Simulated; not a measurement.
# GeH₃ (doublet): one geometry, many settings at scale of all distances = 2.422, part 2 of 2

Gaussian basis; the settings change from run to run. Earlier steps stand in the parts before.

## (6) CCSD(T) on UHF/6-31G

in.yaml reads:

```yaml
crystal:
  periodic: [false, false, false]
  atoms:
    - {symbol: Ge, position_ang: [0.000082, -0.000007, -0.045364]}
    - {symbol: H, position_ang: [3.548245, 0.040905, 1.096132]}
    - {symbol: H, position_ang: [-1.812346, 3.054367, 1.086033]}
    - {symbol: H, position_ang: [-1.741782, -3.094780, 1.087084]}
basis:
  gaussian: {orbitals: 6-31G}
magnetization: {spin_polarized: true, initial_magnetization: 1}
correlation: {method: ccsd_t, electrons: valence}
output: {forces: true}
```

Started as:

```sh
> dft run in.yaml --threads 1 --pin off --events-out ev --progress --plain --max-ram 2393MiB
```

Log, cut to the lines that bear on the results:

```text
Functional definition: HF
  name "HF"
  cite "Fock, Z. Phys. 61, 126 (1930) doi:10.1007/BF01340294"
  parent pbe
[...]
355 factors; integrals over basis functions are off by at most 5.9e-4 eV
[...]
mean field -56504.05300589 eV, -2076.4856481438 hartree, gradient 1.5e-8 eV, S^2 2.698464; 25 other end points of the search recorded, 0 dependent functions left out
determinant -56504.05300589 eV, -2076.4856481438 hartree, with singles and doubles -56508.63589509 eV, -2076.6540662154 hartree
determinant -56504.04529728 eV, -2076.4853648574 hartree, with singles and doubles -56508.61929717 eV, -2076.6534562532 hartree
determinant -56504.03793076 eV, -2076.4850941428 hartree, with singles and doubles -56508.61053209 eV, -2076.6531341425 hartree
determinant -56503.99053317 eV, -2076.4833523137 hartree, with singles and doubles -56508.56096787 eV, -2076.6513126908 hartree
[...]
9 core orbitals not correlated: weight in the atoms' cores, before any rotation towards them, 1.000 or more for the frozen orbitals, at most 0.000 for the correlated occupied ones
reference -56504.05300589 eV, -2076.4856481438 hartree; 9, 8 occupied and 17, 18 virtual orbitals, 355 factors
second order -4.70544014 eV of doubles, -0.00000000 eV of singles
cycle   1  -4.60567147 eV  change   -6.6e-8 eV  update   8.5e-6
[...]
cycle  12  -4.60563630 eV  change    5.3e-9 eV  update   7.1e-9
perturbative correction -0.05078663 eV, -0.0018663744 hartree
[...]
Total energy: -56508.70942883 eV, -2076.6567685304 hartree
Atom 0 at     0.000082    -0.000007    -0.045364 Å, force    -0.000202     0.000017     0.112113 eV/Å
Atom 1 at     3.548245     0.040905     1.096132 Å, force    -0.097788    -0.001129    -0.037547 eV/Å
Atom 2 at    -1.812346     3.054367     1.086033 Å, force     0.049967    -0.084189    -0.037268 eV/Å
Atom 3 at    -1.741782    -3.094780     1.087084 Å, force     0.048022     0.085301    -0.037297 eV/Å
Dipole moment:     0.000047    -0.000004    -0.026000 e Å
```

Run time: 43 s. Hardware: 1 thread of Arm Neoverse V1, shared host.

From the report: ⟨S²⟩ of the determinant 2.698 (pure doublet: 0.75); correlation -4.6564 eV; T1 0.013; largest double amplitude 0.12. The determinant is far from a pure spin state, so its energy mixes those of several spin states (harmless only where they are near-degenerate, as at dissociation).

## (7) MP2 on ROHF/6-31G

Changes to in.yaml since step 6:

```diff
@@ -8,5 +8,4 @@
 basis:
-  gaussian: {orbitals: 6-31G}
-magnetization: {spin_polarized: true, initial_magnetization: 1}
-correlation: {method: ccsd_t, electrons: valence}
-output: {forces: true}
+  gaussian: {orbitals: 6-31G, fitting: {mean_field: def2-universal-jkfit}}
+magnetization: {spin_polarized: false, initial_magnetization: 1}
+correlation: {method: mp2, electrons: all}
```

Same command.

Log, cut to the lines that bear on the results:

```text
Functional definition: HF
  name "HF"
  cite "Fock, Z. Phys. 61, 126 (1930) doi:10.1007/BF01340294"
  parent pbe
[...]
320 factors; integrals over basis functions are off by at most 2.1e-1 eV
[...]
mean field -56498.07899362 eV, -2076.2661072422 hartree, gradient 9.0e-6 eV, S^2 0.750000; 16 other end points of the search recorded, 0 dependent functions left out
unrestricted determinant -56504.05018804 eV, -2076.4855445896 hartree, S^2 2.6985
reference -56498.07899362 eV, -2076.2661072422 hartree; 18, 17 occupied and 17, 18 virtual orbitals, 320 factors
second order -9.40535570 eV of doubles, -0.00023503 eV of singles
Total energy: -56507.48458435 eV, -2076.6117563263 hartree
```

It took 2.2 s on 1 thread of Arm Neoverse V1, shared host.

## (8) CCSD/def2-TZVP

in.yaml reads:

```yaml
crystal:
  periodic: [false, false, false]
  atoms:
    - {symbol: Ge, position_ang: [0.000082, -0.000007, -0.045364]}
    - {symbol: H, position_ang: [3.548245, 0.040905, 1.096132]}
    - {symbol: H, position_ang: [-1.812346, 3.054367, 1.086033]}
    - {symbol: H, position_ang: [-1.741782, -3.094780, 1.087084]}
basis:
  gaussian: {orbitals: def2-TZVP}
magnetization: {spin_polarized: true, initial_magnetization: 1}
hamiltonian: {xc: {name: B3LYP}}
correlation: {method: ccsd, electrons: outside_noble_gas}
output: {forces: true}
```

The command is unchanged.

Log, cut to the lines that bear on the results:

```text
Functional definition: B3LYP
  name "B3LYP"
  cite "Stephens, Devlin, Chabalowski & Frisch, J. Phys. Chem. 98, 11623 (1994) doi:10.1021/j100096a001"
  cite "Becke, Phys. Rev. A 38, 3098 (1988) doi:10.1103/PhysRevA.38.3098"
  cite "Lee, Yang & Parr, Phys. Rev. B 37, 785 (1988) doi:10.1103/PhysRevB.37.785"
  cite "Vosko, Wilk & Nusair, Can. J. Phys. 58, 1200 (1980) doi:10.1139/p80-159"
[...]
472 factors; integrals over basis functions are off by at most 2.3e-4 eV
[...]
mean field -56558.39036150 eV, -2078.4825091312 hartree, gradient 1.2e-6 eV, S^2 2.498820; 18 other end points of the search recorded, 0 dependent functions left out
14 core orbitals not correlated: weight in the atoms' cores, before any rotation towards them, 1.000 or more for the frozen orbitals, at most 0.000 for the correlated occupied ones
reference -56512.45496499 eV, -2076.7944144457 hartree; 4, 3 occupied and 48, 49 virtual orbitals, 472 factors
second order -1.53229443 eV of doubles, -0.31012903 eV of singles
cycle   1  -2.14443211 eV  change   -3.0e-1 eV  update   5.9e-2
[...]
cycle  35  -2.30658916 eV  change    3.0e-9 eV  update   3.6e-8
[...]
Total energy: -56514.76155416 eV, -2076.8791800340 hartree
Atom 0 at     0.000082    -0.000007    -0.045364 Å, force    -0.000153     0.000013     0.084731 eV/Å
Atom 1 at     3.548245     0.040905     1.096132 Å, force    -0.072581    -0.000838    -0.028374 eV/Å
Atom 2 at    -1.812346     3.054367     1.086033 Å, force     0.037089    -0.062489    -0.028168 eV/Å
Atom 3 at    -1.741782    -3.094780     1.087084 Å, force     0.035645     0.063314    -0.028189 eV/Å
Dipole moment:     0.000074    -0.000006    -0.039862 e Å
```

Run time: 31 s. Hardware: 1 thread of Arm Neoverse V1, shared host.

From the report: ⟨S²⟩ of the determinant 2.499 (pure doublet: 0.75); correlation -2.3066 eV; T1 0.056; largest double amplitude 0.08. The determinant is far from a pure spin state, so its energy mixes those of several spin states (harmless only where they are near-degenerate, as at dissociation). The orbitals are Kohn-Sham ones, so correlation energy and T1 don't compare with those on Hartree-Fock orbitals.

## (9) CCSD(T) on UHF/STO-3G

Changes to in.yaml since step 8:

```diff
@@ -8,6 +8,5 @@
 basis:
-  gaussian: {orbitals: def2-TZVP}
+  gaussian: {orbitals: STO-3G}
 magnetization: {spin_polarized: true, initial_magnetization: 1}
-hamiltonian: {xc: {name: B3LYP}}
-correlation: {method: ccsd, electrons: outside_noble_gas}
+correlation: {method: ccsd_t, electrons: all}
 output: {forces: true}
```

The command is unchanged.

Log, cut to the lines that bear on the results:

```text
Functional definition: HF
  name "HF"
  cite "Fock, Z. Phys. 61, 126 (1930) doi:10.1007/BF01340294"
  parent pbe
[...]
197 factors; integrals over basis functions are off by at most 2.5e-5 eV
[...]
mean field -55865.97846776 eV, -2053.0368413698 hartree, gradient 4.8e-9 eV, S^2 2.741842; 27 other end points of the search recorded, 0 dependent functions left out
determinant -55865.97846776 eV, -2053.0368413698 hartree, with singles and doubles -55866.35124114 eV, -2053.0505405388 hartree
determinant -55865.97269657 eV, -2053.0366292827 hartree, with singles and doubles -55866.34483934 eV, -2053.0503052773 hartree
determinant -55865.96973122 eV, -2053.0365203079 hartree, with singles and doubles -55866.34196820 eV, -2053.0501997648 hartree
determinant -55865.96971612 eV, -2053.0365197529 hartree, with singles and doubles -55866.34194851 eV, -2053.0501990412 hartree
[...]
determinant -55865.95444992 eV, -2053.0359587308 hartree, with singles and doubles -55866.32752264 eV, -2053.0496689003 hartree
reference -55865.97846776 eV, -2053.0368413698 hartree; 18, 17 occupied and 3, 4 virtual orbitals, 197 factors
second order -0.21404083 eV of doubles, -0.00000000 eV of singles
cycle   1  -0.38299845 eV  change    1.1e-6 eV  update   4.3e-6
[...]
cycle  49  -0.38296327 eV  change   -3.0e-9 eV  update   4.2e-9
perturbative correction -0.00168113 eV, -0.0000617806 hartree
[...]
Total energy: -55866.36311216 eV, -2053.0509767909 hartree
Atom 0 at     0.000082    -0.000007    -0.045364 Å, force    -0.000085     0.000007     0.047793 eV/Å
Atom 1 at     3.548245     0.040905     1.096132 Å, force    -0.042986    -0.000496    -0.016008 eV/Å
Atom 2 at    -1.812346     3.054367     1.086033 Å, force     0.021963    -0.037007    -0.015886 eV/Å
Atom 3 at    -1.741782    -3.094780     1.087084 Å, force     0.021108     0.037496    -0.015899 eV/Å
Dipole moment:     0.000008    -0.000001    -0.004564 e Å
```

It took 37 s on 1 thread of Arm Neoverse V1, shared host.

From the report: ⟨S²⟩ of the determinant 2.742 (pure doublet: 0.75); correlation -0.3846 eV; T1 0.004; largest double amplitude 0.24. The determinant is far from a pure spin state, so its energy mixes those of several spin states (harmless only where they are near-degenerate, as at dissociation).

## (10) NEVPT4(SD)(3,3)/def2-SVP

Changes to in.yaml since step 9:

```diff
@@ -8,5 +8,4 @@
 basis:
-  gaussian: {orbitals: STO-3G}
-magnetization: {spin_polarized: true, initial_magnetization: 1}
-correlation: {method: ccsd_t, electrons: all}
-output: {forces: true}
+  gaussian: {orbitals: def2-SVP}
+magnetization: {spin_polarized: false, initial_magnetization: 1}
+correlation: {method: fic_nevpt4_sd, electrons: outside_noble_gas, active_space: {window: {electrons: 3, orbitals: 3}}}
```

The command is unchanged.

Log, cut to the lines that bear on the results:

```text
Functional definition: HF
  name "HF"
  cite "Fock, Z. Phys. 61, 126 (1930) doi:10.1007/BF01340294"
  parent pbe
[...]
478 factors; integrals over basis functions are off by at most 7.4e-5 eV
[...]
mean field -56500.07739556 eV, -2076.3395471588 hartree, gradient 7.0e-7 eV, S^2 0.750000; 20 other end points of the search recorded, 0 dependent functions left out
reference -56500.07739556 eV, -2076.3395471588 hartree; 18, 17 occupied and 29, 30 virtual orbitals, 478 factors
state -56504.27118507 eV, -2076.4936660808 hartree
state -56504.27118507 eV, -2076.4936660808 hartree; corrected -56506.20695569 eV, -2076.5648043389 hartree
state -56503.10897215 eV, -2076.4509555439 hartree
state -56503.10897215 eV, -2076.4509555439 hartree; corrected -56507.21934480 eV, -2076.6020089524 hartree
state -56503.10897215 eV, -2076.4509555439 hartree; corrected -56507.21934480 eV, -2076.6020089524 hartree
WARN: the results are in doubt because another end's mean lies 1.162 eV lower, and its corrected mean 1.012 eV higher
Total energy: -56507.21934480 eV, -2076.6020089524 hartree
In doubt: another end's mean lies 1.162 eV lower, and its corrected mean 1.012 eV higher
```

Run time: 13 s. Hardware: 1 thread of Arm Neoverse V1, shared host.

From the report: 9 determinants; active occupations 1.24, 1.00, 0.76. Mind the lines of doubt at the end of the log.

## (11) The runs in one table

 † marks a result that the program doubts.

| level | correlated | functions | energy (eV) | time |
| --- | --- | --- | --- | --- |
| CASSCF(5,6)/6-31G (mean of several states) |  | 35 | -56504.0880 | 4 s |
| CASSCF(1,2)/STO-3G |  | 21 | -55855.4890 | 0.15 s |
| MRCISD+Q(3,3)/def2-SVP † | outside noble gas | 47 | -56509.0574 | 13 s |
| MRCISD+Q(5,3)/6-31G † | valence | 35 | -56508.2302 | 3.3 s |
| CCSD(T) on UHF/6-31G | valence | 35 | -56508.7094 | 43 s |
| MP2 on ROHF/6-31G | all | 35 | -56507.4846 | 2.2 s |
| CCSD/def2-TZVP (on B3LYP orbitals) | outside noble gas | 66 | -56514.7616 | 31 s |
| CCSD(T) on UHF/STO-3G | all | 21 | -55866.3631 | 37 s |
| NEVPT4(SD)(3,3)/def2-SVP † | outside noble gas | 47 | -56507.2193 | 13 s |

## (12) Results

The summary covers parts 1 to 2.

| quantity | value |
| --- | --- |
| runs | 9 |
| quickest | CASSCF(1,2)/STO-3G, 0.15 s |
| slowest | CCSD(T) on UHF/6-31G, 43 s |

**Reading.** Total energies in different bases, with other cores or another treatment of relativity can't be set against each other. CCSD(T) on UHF/6-31G took 287 times as long as CASSCF(1,2)/STO-3G; the jobs differ in more than the method.
